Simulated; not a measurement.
**TaN: stress in a strained cell**

TaN is deformed so: equal xy, yz and zx engineering shear strains of +3 %. What stress and forces result, by LAPW, PAW and all-electron datasets made for the crystal?

Program: an electronic-structure code. Level of theory: DFT PBE, scalar-relativistic. These are calculated values, not measurements.

## Step 1: Starting point

Symmetry: P-62m, No. 189, hexagonal system. Conventional cell: a = 5.196 Å, b = 5.196 Å, c = 2.911 Å, α = 90.00°, β = 90.00°, γ = 120.00°. Around Ta (site symmetry -6) lie 6 N at 2.16 Å. Ta (site symmetry -62m) has 3 N at 2.04 Å as nearest neighbours. N (site symmetry m2m) is surrounded by 5 Ta at 2.04 to 2.16 Å.

As a file:

```cif
data_structure
_symmetry_space_group_name_H-M 'P-62m'
_symmetry_Int_Tables_number 189
_cell_length_a 5.1960
_cell_length_b 5.1960
_cell_length_c 2.9110
_cell_angle_alpha 90.000
_cell_angle_beta 90.000
_cell_angle_gamma 120.000
_cell_volume 68.06
loop_
_atom_site_label
_atom_site_type_symbol
_atom_site_symmetry_multiplicity
_atom_site_Wyckoff_symbol
_atom_site_fract_x
_atom_site_fract_y
_atom_site_fract_z
_atom_site_occupancy
Ta1 Ta 2 d 0.33333 0.66667 0.50000 1
Ta2 Ta 1 a 0.00000 0.00000 0.00000 1
N1 N 3 f 0.39285 0.00000 0.00000 1
```

The file gives the conventional cell by its symmetry; the runs use the cell typed in the input.

Atoms are numbered in the order of the input: Ta1, Ta2, Ta3, N4, N5, N6.

## Step 2: After the deformation

Space group P-62m before, P1 after.

## Step 3: All-electron LAPW

Contents of input.yaml:

```yaml
crystal:
  lattice:
    - [5.1960008669, 0.077940013, 0.077940013]
    - [-2.5305024022, 4.4608987423, 0.0285280247]
    - [0.043665, 0.043665, 2.911]
  atoms:
    - { symbol: Ta, position: [0.3333333333, 0.6666666667, 0.5] }
    - { symbol: Ta, position: [0.6666666667, 0.3333333333, 0.5] }
    - { symbol: Ta, position: [0.0, 0.0, 0.0] }
    - { symbol: "N", position: [0.39285, 0.0, 0.0] }
    - { symbol: "N", position: [0.60715, 0.60715, 0.0] }
    - { symbol: "N", position: [0.0, 0.39285, 0.0] }
kpoints:
  mp_grid: { grid: [6, 6, 9] }
  band_path:
    path:
      - [0.0, 0.0, 0.0]
      - [0.0, -0.5, 0.0]
      - [0.0, 0.0, 0.5]
      - [0.0, 0.0, 0.0]
      - [-0.5, 0.0, 0.0]
      - [-0.5, 0.5, -0.5]
      - [0.0, 0.0, 0.0]
      - [-0.5, 0.0, -0.5]
      - [-0.5, 0.5, 0.0]
    npoints: 5
scf:
  occupations: { method: fermi_dirac, width: 0.01 }
hamiltonian:
  xc: pbe
  pseudopotentials: { kind: all_electron, lapw: { basis_error: 0.001 } }
output:
  forces: true
  stress: true
  eigenvalues: true
```

Launch:

```console
dft run input.yaml --threads 2 --pin off --max-ram 6144MiB --backend cpu --events-out ev --progress --plain --runs-dir out
```

Output, cut to the lines that bear on the results:

```text
LAPW: plane waves up to 10.720 Å⁻¹, error target 1.0e-3 eV per atom; small_component_spin mean_spin; N in spheres of 0.840 Å, 7 of its electrons in bands, Dirac shells []; Ta in spheres of 1.175 Å, 45 of its electrons in bands, Dirac shells []
[...]
Pseudopotentials: kind: all_electron
Pseudopotential: Ta, LAPW, valence charge 45, Koelling and Harmon's equation, gaussian nucleus
Pseudopotential: N, LAPW, valence charge 7, Koelling and Harmon's equation, gaussian nucleus
Functional definition: PBE
[...]
Crystal: 6 atoms, lattice volume = 68.018 Å³
Basis set: ecut = 437.84725907333717 eV, 1387 PW (Γ), exchange–correlation at level 2
Bands: 94, of which v1, the nominal top of the filled ones, is band 78 counted from 1 (77 counted from 0)
Symmetry: 1 space group operations
Space group: P1 (ITA 1), of the structure as read, at distance tolerance 4.1e-5 Å
k-points: 164 of 324 (time reversal used)
[...]
SCF iter   1: F=—  HF=-1278190.665033 eV  |F-HF|=—  |Δ(HF+E_count)|=         —  Δρ=1.45e-1  dr2=1.71e1  ethr=1.10e-2  ⟨swp⟩=2.0  Hψ=93963  notcnv=0
[...]
the basis was enlarged: its passes take 1.5 MiB over the memory plan, 2 of 2 planned eigensolver slots
[...]
SCF iter  12: F=-1278184.558422 eV  HF=-1278184.558422 eV  |F-HF|=6.57e-8  |Δ(HF+E_count)|=   9.55e-8  Δρ=6.61e-6  dr2=4.51e-8  ethr=2.49e-10  ⟨swp⟩=2.0  Hψ=46091  notcnv=0
[...]
NSCF: frozen V_eff on 41 k-points
SCF converged after 12 iterations
Free energy (F): -1278184.558422 eV
[...]
E sigma→0 (E₀):  -1278184.558302 eV
Entropy (-TS):   -0.000240 eV (-0.040 meV/atom)
Fermi energy:    24.663860 eV
[...]
--- Forces (eV/Å), atoms counted from 1 ---
  atom   1  Ta    -0.13642700    -0.09092591     0.06613083
  atom   2  Ta     0.14073408    -0.10937663     0.02560196
  atom   3  Ta     0.02439960    -0.40179294    -0.00064268
  atom   4  N     -0.00396307     0.12979887     0.06657771
  atom   5  N      0.04924907     0.20803000    -0.16086053
  atom   6  N     -0.07399497     0.26426294     0.00319101
[...]
--- Stress (GPa, compression-positive) ---
        6.118922      -5.566550      -5.670664
       -5.566550       6.088364      -5.728070
       -5.670664      -5.728070       5.240331
  P = ⅓ Tr σ = 5.8159 GPa (58.159 kbar)
--- Band table (eV; the first three rows and the last of 164) ---
[...]
```

Run time: 5.5 min. Hardware: 2 threads of Intel Xeon 6975P-C (Granite Rapids), shared host; peak memory 2.3 GiB.

Read from it: pressure 5.82 GPa; no gap; largest force 0.403 eV/Å.

## Step 4: PAW on the default files

input.yaml: that of step 3 with these lines changed.

```diff
@@ -14,14 +14,2 @@
   mp_grid: { grid: [6, 6, 9] }
-  band_path:
-    path:
-      - [0.0, 0.0, 0.0]
-      - [0.0, -0.5, 0.0]
-      - [0.0, 0.0, 0.5]
-      - [0.0, 0.0, 0.0]
-      - [-0.5, 0.0, 0.0]
-      - [-0.5, 0.5, -0.5]
-      - [0.0, 0.0, 0.0]
-      - [-0.5, 0.0, -0.5]
-      - [-0.5, 0.5, 0.0]
-    npoints: 5
 scf:
@@ -30,3 +18,3 @@
   xc: pbe
-  pseudopotentials: { kind: all_electron, lapw: { basis_error: 0.001 } }
+  pseudopotentials: { kind: paw }
 output:
@@ -35 +23,2 @@
   eigenvalues: true
+  efg: { contact_densities: true }
```

Launch:

```console
dft run input.yaml --threads 2 --pin off --max-ram 6144MiB --backend cpu --events-out ev --progress --plain --runs-dir out
```

Output:

```text
Ta: output.efg is read without spin–orbit coupling, which moves field gradients at and beside such atoms by some per cent and up to a factor of two; PAW files take it under magnetization.noncollinear and magnetization.spin_orbit
Engine: dft
Pseudopotentials: kind: paw
Pseudopotential: Ta, paw, valence charge 13, recommended cutoff 420 eV (normal)
Pseudopotential: N, paw, valence charge 5, recommended cutoff 420 eV (normal)
Functional definition: PBE
  parameter kappa = 0.804
  parameter beta = 0.06672455060314922
  exchange = pbe_x(kappa = kappa, mu = beta*pi^2/3)
  correlation = pbe_c(beta = beta)
Crystal: 6 atoms, lattice volume = 68.018 Å³
Basis set: ecut = 420 eV, 1319 PW (Γ), exchange–correlation on 72×72×40 points (8 copies of the dense FFT grid, shifted against one another)
Bands: 33, of which v1, the nominal top of the filled ones, is band 27 counted from 1 (26 counted from 0)
Symmetry: 1 space group operations
Space group: P1 (ITA 1), of the structure as read, at distance tolerance 4.1e-5 Å
k-points: 164 of 324 (time reversal used)
Non-local potential: Ta, projectors of the file, l = 0: 3, l = 1: 2, l = 2: 2, l = 3: 1
Non-local potential: N, projectors of the file, l = 0: 2, l = 1: 2, l = 2: 1
PAW form: soft (Blöchl's): semilocal exchange-correlation on the pseudo side does not see the compensation charge
PAW one-centre angular grid: Ta, 590 points (default); XC on 64 Gauss nodes
PAW one-centre angular grid: N, 110 points (default); XC on 64 Gauss nodes
Initial density: superposition of atomic densities (neutral atoms: chi_scale 0, normalization atom), corrected by the library's trained network
Initial wavefunctions: pseudopotential atomic-orbital guess
Functional: x = pbe(κ = 0.804, μ = 0.2195149727645171), c = pbe(β = 0.06672455060314922)
SCF iter   1: F=—  HF=-30955.635226 eV  |F-HF|=—  |Δ(HF+E_count)|=         —  Δρ=8.74e-3  dr2=4.26e-2  ethr=1.77e-3  ⟨swp⟩=6.2  Hψ=22652  notcnv=0
preconditioner: auto → Kerker (q_TF=auto, 2.625 Å⁻¹)  [metal: Δε(μ)=0.013 eV  Ē_g=9.571 eV  σ=0.010 eV  W_gap=0.30  n_scr=26 (ndim 8)  ℏωp=24.7 eV  f_vac=0.000  D(μ)=0.97/eV (n_scr^D=6)]
SCF iter   2: F=—  HF=-30955.632451 eV  |F-HF|=—  |Δ(HF+E_count)|=   2.77e-3  Δρ=4.79e-3  dr2=1.13e-2  ethr=7.90e-5  ⟨swp⟩=2.1  Hψ=7716  notcnv=0  defer=260
preconditioner: auto → Resta (q_TF=auto, 2.625 Å⁻¹)  ε∞=7.7  [insulator: Δε(μ)=0.031 eV  Ē_g=9.545 eV  σ=0.010 eV  W_gap=0.60  n_scr=26 (ndim 8)  ℏωp=24.7 eV  f_vac=0.000  D(μ)=0.76/eV (n_scr^D=6)  ε∞_Penn≈7.7]
SCF iter   3: F=—  HF=-30955.632667 eV  |F-HF|=—  |Δ(HF+E_count)|=   2.15e-4  Δρ=1.81e-3  dr2=1.98e-3  ethr=2.09e-5  ⟨swp⟩=2.1  Hψ=7560  notcnv=0  defer=99
automatic band count: iteration 3 solves 32 bands in place of 33: the levels show a gap, and the empty bands left out lie too high to hold charge; the band table lists the bands solved (type scf.n_extra_bands for more)
SCF iter   4: F=—  HF=-30955.632416 eV  |F-HF|=—  |Δ(HF+E_count)|=   2.51e-4  Δρ=3.80e-4  dr2=9.63e-5  ethr=3.67e-6  ⟨swp⟩=2.0  Hψ=8331  notcnv=0  defer=99
SCF iter   5: F=—  HF=-30955.632428 eV  |F-HF|=—  |Δ(HF+E_count)|=   1.21e-5  Δρ=1.35e-4  dr2=1.10e-5  ethr=1.78e-7  ⟨swp⟩=2.0  Hψ=7032  notcnv=0  defer=99
SCF iter   6: F=—  HF=-30955.632428 eV  |F-HF|=—  |Δ(HF+E_count)|=   3.05e-7  Δρ=2.07e-5  dr2=1.36e-7  ethr=2.03e-8  ⟨swp⟩=2.8  Hψ=7782  notcnv=0  defer=99
SCF iter   7: F=-30955.632428 eV  HF=-30955.632428 eV  |F-HF|=6.98e-9  |Δ(HF+E_count)|=   8.22e-8  Δρ=3.91e-6  dr2=1.06e-8  ethr=1.85e-10  ⟨swp⟩=7.5  Hψ=19650  notcnv=0
SCF 1 converged in 7 iterations: F = -30955.632428 eV  dr2 = 1.06e-8
SCF converged after 7 iterations
Free energy (F): -30955.632428 eV
Harris-Foulkes:  -30955.632428 eV  (|F-HF|=6.98e-9)
Internal energy: -30955.632188 eV  (E = F + TS)
E sigma→0 (E₀):  -30955.632308 eV
Entropy (-TS):   -0.000240 eV (-0.040 meV/atom)
Fermi energy:    19.713627 eV
--- Per-component energies (eV) ---
  E_band       = -217.095462
  E_kinetic    = 1499.372939
  E_local      = -2031.409089  (includes V_loc(G=0)·N_el)
  E_nonlocal   = 180.444550
  E_hartree    = 689.792942
  E_xc         = -839.399141
  E_vxc        = -846.478105  (∫ρ·V_xc dr)
  E_paw        = -25573.250467  (= ΣΔE_a)
  E_vpaw       = -398.612337  (= ΣTr[D̂ρ^β])
  E_aug_tail   = 0.000769  (compensation charges beyond the density's cutoff)
  E_ewald      = -4881.184689
  E_smearing   = -0.000240  (= −TS)
  E_closure    = 0.000000  (closes the sum)
  Σ components = -30955.632428   (vs F -30955.632428, Δ=0.00e0)
--- Forces (eV/Å), atoms counted from 1 ---
  atom   1  Ta    -0.13592173    -0.09179011     0.06683062
  atom   2  Ta     0.14030520    -0.11030335     0.02577351
  atom   3  Ta     0.02447100    -0.40690154    -0.00074771
  atom   4  N      0.00764704     0.13114934     0.06785211
  atom   5  N      0.04416576     0.20063396    -0.16326701
  atom   6  N     -0.08065207     0.27719137     0.00355742
  max |Σ_I F_I| component: 2.03e-5 eV/Å
--- Stress (GPa, compression-positive) ---
        6.075596      -5.590528      -5.705357
       -5.590528       6.045776      -5.762218
       -5.705357      -5.762218       5.141590
  P = ⅓ Tr σ = 5.7543 GPa (57.543 kbar)
--- PAW observables at the nuclei: V_zz in 10²¹ V/m², potentials from the cell's mean, atoms counted from 1 ---
  atom   1  Ta V_zz =   -22.894529   η = 0.4382   by run symmetry: allowed
            electrostatic potential = -14499.364810 V   contact ρ = 8154437.891898 e/Å³
  atom   2  Ta V_zz =   -22.895287   η = 0.4372   by run symmetry: allowed
            electrostatic potential = -14499.364819 V   contact ρ = 8154437.896730 e/Å³
  atom   3  Ta V_zz =   +14.251556   η = 0.2487   by run symmetry: allowed
            electrostatic potential = -14499.947153 V   contact ρ = 8154497.682395 e/Å³
  atom   4  N  V_zz =    -1.456376   η = 0.7072   by run symmetry: allowed
            electrostatic potential = -528.681842 V   contact ρ = 1414.034569 e/Å³
  atom   5  N  V_zz =    -1.223702   η = 0.6468   by run symmetry: allowed
            electrostatic potential = -528.696800 V   contact ρ = 1414.005259 e/Å³
  atom   6  N  V_zz =    -1.664491   η = 0.7555   by run symmetry: allowed
            electrostatic potential = -528.667217 V   contact ρ = 1414.066927 e/Å³
--- Band table (eV; the first three rows and the last of 164) ---
  k-point 0: bands = ["-49.6136", "-49.5682", "-48.9719", "-16.4432", "-16.4307", "-16.0928", "-16.0764", "-15.9119", "-15.8040", "-15.6476", "-15.6411", "-15.0163", "1.3923", "4.0561", "4.1286", "10.3741", "13.0995", "13.2271", "13.2855", "13.9424", "14.0022", "14.5906", "14.8583", "15.4910", "16.3816", "17.8425", "18.8256", "18.8320", "20.3022", "20.3698", "21.5842", "21.6517"]
  k-point 1: bands = ["-49.6083", "-49.5632", "-48.9674", "-16.4260", "-16.4138", "-16.0760", "-16.0574", "-16.0172", "-15.8981", "-15.6459", "-15.6407", "-15.0975", "1.6235", "3.9930", "4.0611", "10.7808", "12.8882", "13.0121", "13.4646", "13.8268", "13.9267", "14.5508", "14.7502", "14.8604", "16.8467", "18.3382", "18.3533", "18.4312", "20.8976", "20.9797", "21.6175", "21.7055"]
  k-point 2: bands = ["-49.5950", "-49.5503", "-48.9559", "-16.3820", "-16.3709", "-16.2778", "-16.1304", "-16.0296", "-16.0061", "-15.6439", "-15.6413", "-15.2981", "2.2354", "3.8270", "3.8833", "11.8621", "12.3858", "12.5043", "13.0366", "13.6671", "13.6875", "14.3648", "14.4770", "14.6172", "17.8506", "17.8806", "18.1728", "19.7005", "21.1301", "21.2593", "21.7623", "21.8849"]
  k-point 163: bands = ["-49.5528", "-49.5433", "-48.9342", "-16.6942", "-16.6199", "-16.3209", "-16.2360", "-15.9806", "-15.8959", "-15.6698", "-15.6364", "-15.6100", "3.2611", "3.6028", "3.9437", "11.2025", "11.6752", "12.1775", "12.3847", "12.8145", "13.5523", "14.2436", "14.8872", "15.5508", "16.6593", "17.8552", "18.7955", "20.1866", "21.0845", "22.8699", "22.8995", "23.2114"]
```

Run time: 8.6 s. Hardware: 2 threads of Intel Xeon 6975P-C (Granite Rapids), shared host; peak memory 0.58 GiB.

Read from it: pressure 5.75 GPa; no gap; largest force 0.408 eV/Å; Vzz Ta1 -22.89 (η = 0.44), Ta2 -22.90 (η = 0.44), Ta3 14.25 (η = 0.25), N4 -1.46 (η = 0.71) (10²¹ V/m²).

(Continued in part 2 of 2.)
